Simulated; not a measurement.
**SrMg under changes of volume**

One of the cells (29.659 Å³/atom); the others are scaled copies at fixed shape and fractional positions:

```
CELL_PARAMETERS angstrom
3.90000 0.00000 0.00000
0.00000 3.90000 0.00000
0.00000 0.00000 3.90000
ATOMIC_POSITIONS crystal
Sr 0.50000 0.50000 0.50000
Mg 0.00000 0.00000 0.00000
```

```yaml
Program: an electronic-structure code
Functional: PBEsol
Potentials_or_basis: built-in PAW
Cutoff: "420 eV (not typed: the program's choice for these potentials)"
k_mesh: 7 × 7 × 7
Occupations: fermi-dirac, width 0.05 eV
Spin: no spin polarisation
```

```tsv
volume (Å³/atom)	energy over the lowest point (meV/atom)	pressure (GPa)
27.880	113.57	7.5
28.473	87.54	6.6
29.066	64.68	5.8
29.659	44.72	5.0
30.253	27.41	4.3
30.846	?	?
31.439	0.00	3.1
```

Problem. What does the run at 30.846 Å³/atom give?

Solution. Energy over the lowest point 12.55 meV/atom; pressure 3.7 GPa.

Worked out: A Birch-Murnaghan fit of order 3 (a polynomial in V^(-2/3)) to the other rows has no minimum within the range. It gives 12.58 meV/atom at 30.846 Å³/atom, against the run's 12.55, and -dE/dV = 3.7 GPa, against 3.7.

Energies are extrapolated to zero smearing.

Caveats: the PAW data sets come from PBE, with cores solved anew for the run's functional, which leaves a small shift of forces and pressure.

Run times: 7 timed runs behind this (PBEsol single point; inputs of 2 atoms) needed 0.4 to 0.51 s of wall time each (median 0.41 s), on 2 threads of Intel Xeon 6975P-C (Granite Rapids). Launch command: `dft run input.yaml --threads 2 --pin off --max-ram 5632MiB --backend cpu --events-out ev --progress --plain --runs-dir out`. The hosts were shared, so the times are rough. The program was a development build.
